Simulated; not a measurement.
Crystal: TaCo.

```xyz
2
Lattice="3.0684 0.0000 0.0000 0.0000 3.0684 0.0000 0.0000 0.0000 3.0684" Properties=species:S:1:pos:R:3 pbc="T T T"
Ta    0.0000    0.0000    0.0000
Co    1.5342    1.5342    1.5342
```

The cell comes from a database or a generator and needn't be the stable form of this composition.

```yaml
Program: an electronic-structure code
Task: relaxation of cell and atoms
Functional: PBE0
Potentials_or_basis: built-in PAW
Cutoff: "420 eV (not typed: the program's choice for these potentials)"
k_mesh: 5 × 5 × 5
Occupations: fermi-dirac, width 0.05 eV
Spin: collinear spin, ferromagnetic start
Starting_moments: "[0.0, 2.0] μB"
```

At the start: volume 14.44 Å³/atom.

Question: Where does the relaxation end?

Answer: It ends after 5 steps and the volume is 14.74 Å³/atom (+2.0 %); space group Pm-3m (No. 221, to 0.05 Å); moment 2.00 μB per cell.

Step by step:
```tsv
step	energy change (eV)	largest force (eV/Å)	volume (Å³)
1	0.0000	0.0000	28.89
2	-0.0011	0.0000	29.99
3	-0.0074	0.0000	29.50
4	-0.0074	0.0000	29.48
5	-0.0084	0.0000	29.48
```

Final structure:
```yaml
crystal:
  lattice:
    - [3.08914, 0.00000, 0.00000]
    - [0.00000, 3.08914, 0.00000]
    - [0.00000, 0.00000, 3.08914]
  atoms:
    - { symbol: Ta, position: [0.00000, 0.00000, 0.00000] }
    - { symbol: Co, position: [0.50000, 0.50000, 0.50000] }
```

Caveat: the magnetic or orbital state may not be the lowest; the plane-wave basis is chosen anew once the cell has moved, so the energies of steps on either side of that aren't comparable; the PAW data sets come from PBE, with cores solved anew for the run's functional, which leaves a small shift of forces and pressure.

Time and hardware: the PBE0 cell relaxation behind this (2 atoms in its input) took 56 s on one NVIDIA H100 GPU, with 2 threads of AMD EPYC 7R13 (Zen 3). The host was shared, and the program was a development build.
